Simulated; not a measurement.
**InP: response to strain**

Aim: deform InP (equal xx and yy strain of -1 %) and compute stress, forces and field gradients with LAPW, PAW and all-electron datasets made for the crystal.

Method: DFT LDA, scalar-relativistic.

**1. Starting point**

It takes space group Fm-3m (No. 225, cubic). Conventional cell: a = 5.710 Å, b = 5.710 Å, c = 5.710 Å, α = 90.00°, β = 90.00°, γ = 90.00°. Around In (site symmetry m-3m) lie 6 P at 2.85 Å. P (site symmetry m-3m) is surrounded by 6 In at 2.85 Å.

As a file:

```xyz
2
Lattice="0.0000 2.8550 2.8550 2.8550 0.0000 2.8550 2.8550 2.8550 0.0000" Properties=species:S:1:pos:R:3 pbc="T T T"
In    0.0000    0.0000    0.0000
P     2.8550    2.8550    2.8550
```

Atoms are numbered in the order of the input: In1, P2.

**2. After the deformation**

Space group Fm-3m before, I4/mmm after.

**3. All-electron LAPW**

File input.yaml:

```yaml
crystal:
  lattice:
    - [0.0, 2.82645, 2.855]
    - [2.82645, 0.0, 2.855]
    - [2.82645, 2.82645, 0.0]
  atoms:
    - { symbol: In, position: [0.0, 0.0, 0.0] }
    - { symbol: P, position: [0.5, 0.5, 0.5] }
kpoints:
  mp_grid: { grid: [11, 11, 11] }
  band_path:
    path:
      - [0.0, 0.0, 0.0]
      - [0.0, 0.5, 0.5]
      - [0.25, 0.75, 0.5]
      - [0.0, 0.5, 0.0]
      - [0.0, 0.0, 0.0]
      - [0.5, 0.5, 0.0]
      - [0.3725125, 0.6274875, 0.0]
      - [-0.3725125, 0.3725125, 0.0]
      - [0.0, 0.0, 0.0]
    npoints: 5
scf:
  occupations: { method: fermi_dirac, width: 0.05 }
hamiltonian:
  xc: lda
  pseudopotentials: { kind: all_electron, lapw: { basis_error: 0.001 } }
output:
  forces: true
  stress: true
  eigenvalues: true
```

Launch:

```bash
$ dft run input.yaml --threads 1 --pin off --max-ram 3072MiB --backend cpu --events-out ev --progress --plain --runs-dir out
```

Standard output (excerpt; [...] marks lines left out):

```text
LAPW: plane waves up to 6.989 Å⁻¹, error target 1.0e-3 eV per atom; small_component_spin mean_spin; P in spheres of 1.225 Å, 13 of its electrons in bands, Dirac shells []; In in spheres of 1.602 Å, 21 of its electrons in bands, Dirac shells []
[...]
Pseudopotentials: kind: all_electron
Pseudopotential: In, LAPW, valence charge 21, Koelling and Harmon's equation, gaussian nucleus
Pseudopotential: P, LAPW, valence charge 13, Koelling and Harmon's equation, gaussian nucleus
Functional definition: SPW92
[...]
Crystal: 2 atoms, lattice volume = 45.616 Å³
Basis set: ecut = 186.08582741221372 eV, 267 PW (Γ), exchange–correlation at level 2
Bands: 21, of which v1, the nominal top of the filled ones, is band 17 counted from 1 (16 counted from 0)
Symmetry: 16 space group operations
Space group: I4/mmm (ITA 139), of the structure as read, at distance tolerance 3.6e-5 Å
k-points: 126 of 1331
[...]
SCF iter   1: F=—  HF=-169184.958347 eV  |F-HF|=—  |Δ(HF+E_count)|=         —  Δρ=2.59e-2  dr2=6.15e-1  ethr=1.81e-3  ⟨swp⟩=2.0  Hψ=17562  notcnv=0
[...]
SCF iter   9: F=-169184.687587 eV  HF=-169184.687587 eV  |F-HF|=1.86e-9  |Δ(HF+E_count)|=   6.90e-9  Δρ=6.49e-6  dr2=2.96e-8  ethr=7.28e-10  ⟨swp⟩=2.0  Hψ=7683  notcnv=0
[...]
NSCF: frozen V_eff on 41 k-points
SCF converged after 9 iterations
Free energy (F): -169184.687587 eV
[...]
E sigma→0 (E₀):  -169184.683802 eV
Entropy (-TS):   -0.007571 eV (-3.786 meV/atom)
Fermi energy:    10.215305 eV
[...]
--- Forces (eV/Å), atoms counted from 1 ---
  atom   1  In     0.00000000     0.00000000    -0.00000000
  atom   2  P      0.00000000     0.00000000     0.00000000
[...]
--- Stress (GPa, compression-positive) ---
       -8.577849       0.000000       0.000000
        0.000000      -8.577849       0.000000
        0.000000       0.000000      -9.345711
  P = ⅓ Tr σ = -8.8338 GPa (-88.338 kbar)
--- Band table (eV; the first three rows and the last of 126) ---
  k-point 0: bands = ["-156.7293", "-108.0866", "-108.0866", "-108.0854", "-104.4149", "-63.0109", "-63.0088", "-63.0088", "-3.8045", "-3.8032", "-3.7862", "-3.7816", "-3.7816", "-1.2688", "9.9830", "9.9830", "10.0264", "10.0734", "17.2789", "17.3485", "17.3485"]
[...]
```

Run time: 11 s. Hardware: 1 thread of Intel Xeon 6975P-C (Granite Rapids), shared host; peak memory 0.45 GiB.

Result: pressure -8.83 GPa; no gap.

**4. PAW on the default files**

File input.yaml:

```yaml
crystal:
  lattice:
    - [0.0, 2.82645, 2.855]
    - [2.82645, 0.0, 2.855]
    - [2.82645, 2.82645, 0.0]
  atoms:
    - { symbol: In, position: [0.0, 0.0, 0.0] }
    - { symbol: P, position: [0.5, 0.5, 0.5] }
kpoints:
  mp_grid: { grid: [11, 11, 11] }
scf:
  occupations: { method: fermi_dirac, width: 0.05 }
hamiltonian:
  xc: lda
  pseudopotentials: { kind: paw }
output:
  forces: true
  stress: true
  eigenvalues: true
  efg: { contact_densities: true }
```

Launch:

```bash
$ dft run input.yaml --threads 1 --pin off --max-ram 3072MiB --backend cpu --events-out ev --progress --plain --runs-dir out
```

Standard output (excerpt; [...] marks lines left out):

```text
In: output.efg is read without spin–orbit coupling, which moves field gradients at and beside such atoms by some per cent and up to a factor of two; PAW files take it under magnetization.noncollinear and magnetization.spin_orbit
[...]
Pseudopotentials: kind: paw
Pseudopotential: In, paw, valence charge 13, recommended cutoff 420 eV (normal)
Pseudopotential: P, paw, valence charge 5, recommended cutoff 420 eV (normal)
[... 1 set-up line as earlier in the session ...]
[...]
Crystal: 2 atoms, lattice volume = 45.616 Å³
Basis set: ecut = 420 eV, 893 PW (Γ)
Bands: 13, of which v1, the nominal top of the filled ones, is band 9 counted from 1 (8 counted from 0)
[... 2 set-up lines as earlier in the session ...]
k-points: 126 of 1331
[...]
Fermi energy:    7.890915 eV
[...]
--- Forces (eV/Å), atoms counted from 1 ---
  atom   1  In     0.00000000    -0.00000000    -0.00000000
  atom   2  P      0.00000000    -0.00000000     0.00000000
[...]
--- Stress (GPa, compression-positive) ---
       -8.599450       0.000000       0.000000
        0.000000      -8.599450       0.000000
        0.000000       0.000000      -9.366389
  P = ⅓ Tr σ = -8.8551 GPa (-88.551 kbar)
--- PAW observables at the nuclei: V_zz in 10²¹ V/m², potentials from the cell's mean, atoms counted from 1 ---
  atom   1  In V_zz =    +0.925627   η = 0.0000   by run symmetry: allowed
            electrostatic potential = -7937.398872 V   contact ρ = 1128481.628910 e/Å³
  atom   2  P  V_zz =    -0.073170   η = 0.0000   by run symmetry: allowed
            electrostatic potential = -1496.340952 V   contact ρ = 15887.140101 e/Å³
--- Band table (eV; the first three rows and the last of 126) ---
  k-point 0: bands = ["-6.1355", "-6.1344", "-6.1177", "-6.1132", "-6.1132", "-3.5923", "7.6592", "7.6592", "7.7026", "7.7497", "14.9538", "15.0235", "15.0235"]
[...]
```

Wall time 3.2 s (1 thread of Intel Xeon 6975P-C (Granite Rapids), shared host); peak memory 0.43 GiB.

In short: pressure -8.86 GPa; no gap; Vzz In1 0.93 (η = 0.00), P2 -0.07 (η = 0.00) (10²¹ V/m²).

**5. All-electron PAW on datasets made for the crystal**

Changes to input.yaml since step 4:

```diff
@@ -14,3 +14,3 @@
   xc: lda
-  pseudopotentials: { kind: paw }
+  pseudopotentials: { kind: all_electron, datasets: crystal }
 output:
```

Launch:

```bash
$ dft run input.yaml --threads 1 --pin off --max-ram 3072MiB --backend cpu --events-out ev --progress --plain --runs-dir out
```

Standard output (excerpt; [...] marks lines left out):

```text
[...]
In: output.efg is read without spin–orbit coupling, which moves field gradients at and beside such atoms by some per cent and up to a factor of two; PAW files take it under magnetization.noncollinear and magnetization.spin_orbit
[...]
[... 1 set-up line as earlier in the session ...]
Pseudopotential: In, paw, valence charge 13, recommended cutoff 240 eV (normal), Koelling and Harmon's equation, gaussian nucleus
Pseudopotential: P, paw, valence charge 5, recommended cutoff 240 eV (normal), Koelling and Harmon's equation, gaussian nucleus
[... 1 set-up line as earlier in the session ...]
[...]
Crystal: 2 atoms, lattice volume = 45.616 Å³
Basis set: ecut = 240 eV, 387 PW (Γ)
Bands: 13, of which v1, the nominal top of the filled ones, is band 9 counted from 1 (8 counted from 0)
[... 2 set-up lines as earlier in the session ...]
[...]
--- Forces (eV/Å), atoms counted from 1 ---
  atom   1  In    -0.00000000     0.00000000     0.00000000
  atom   2  P      0.00000000     0.00000000     0.00000000
[...]
--- Stress (GPa, compression-positive) ---
       -8.578775       0.000000       0.000000
        0.000000      -8.578775       0.000000
        0.000000       0.000000      -9.346903
  P = ⅓ Tr σ = -8.8348 GPa (-88.348 kbar)
--- PAW observables at the nuclei: V_zz in 10²¹ V/m², potentials from the cell's mean, atoms counted from 1 ---
  atom   1  In V_zz =    +0.913867   η = 0.0000   by run symmetry: allowed
            electrostatic potential = -7933.406338 V   contact ρ = 1128396.130392 e/Å³
  atom   2  P  V_zz =    -0.072716   η = 0.0000   by run symmetry: allowed
            electrostatic potential = -1493.184964 V   contact ρ = 15899.865504 e/Å³
--- Band table (eV; the first three rows and the last of 126) ---
  k-point 0: bands = ["-3.8046", "-3.8032", "-3.7861", "-3.7814", "-3.7814", "-1.2688", "9.9829", "9.9829", "10.0264", "10.0733", "17.2787"]
[...]
```

Run time: 5.6 s. Hardware: 1 thread of Intel Xeon 6975P-C (Granite Rapids), shared host; peak memory 0.49 GiB.

Read from it: pressure -8.83 GPa; no gap; Vzz In1 0.91 (η = 0.00), P2 -0.07 (η = 0.00) (10²¹ V/m²).

**6. Side by side**

Stress (GPa, compression positive):

```csv
method,xx,yy,zz,yz,xz,xy
LAPW,-8.58,-8.58,-9.35,0.00,0.00,0.00
PAW,-8.60,-8.60,-9.37,0.00,0.00,0.00
crystal datasets,-8.58,-8.58,-9.35,0.00,0.00,0.00
```

| method | pressure (GPa) | Vzz In1 (10²¹ V/m²) | Vzz P2 (10²¹ V/m²) | SCF cycles, all passes |
| --- | --- | --- | --- | --- |
| LAPW | -8.83 | – | – | 9 |
| PAW | -8.86 | 0.93 | -0.07 | 7 |
| crystal datasets | -8.83 | 0.91 | -0.07 | 8 |

**7. What came out**

| quantity | value |
| --- | --- |
| pressure | LAPW -8.83, PAW -8.86, crystal datasets -8.83 GPa |
| largest shear or deviatoric stress (LAPW) | 0.51 GPa |

In words: The largest part of the stress beyond the pressure is 0.51 GPa in size, in the zz component; the atoms are carried along and not relaxed. No run of the undeformed cell stands beside it, so the pressure holds what the given cell had before the change. PAW: stress within 0.02 GPa of LAPW. Crystal datasets: stress within 0.01 GPa of LAPW.
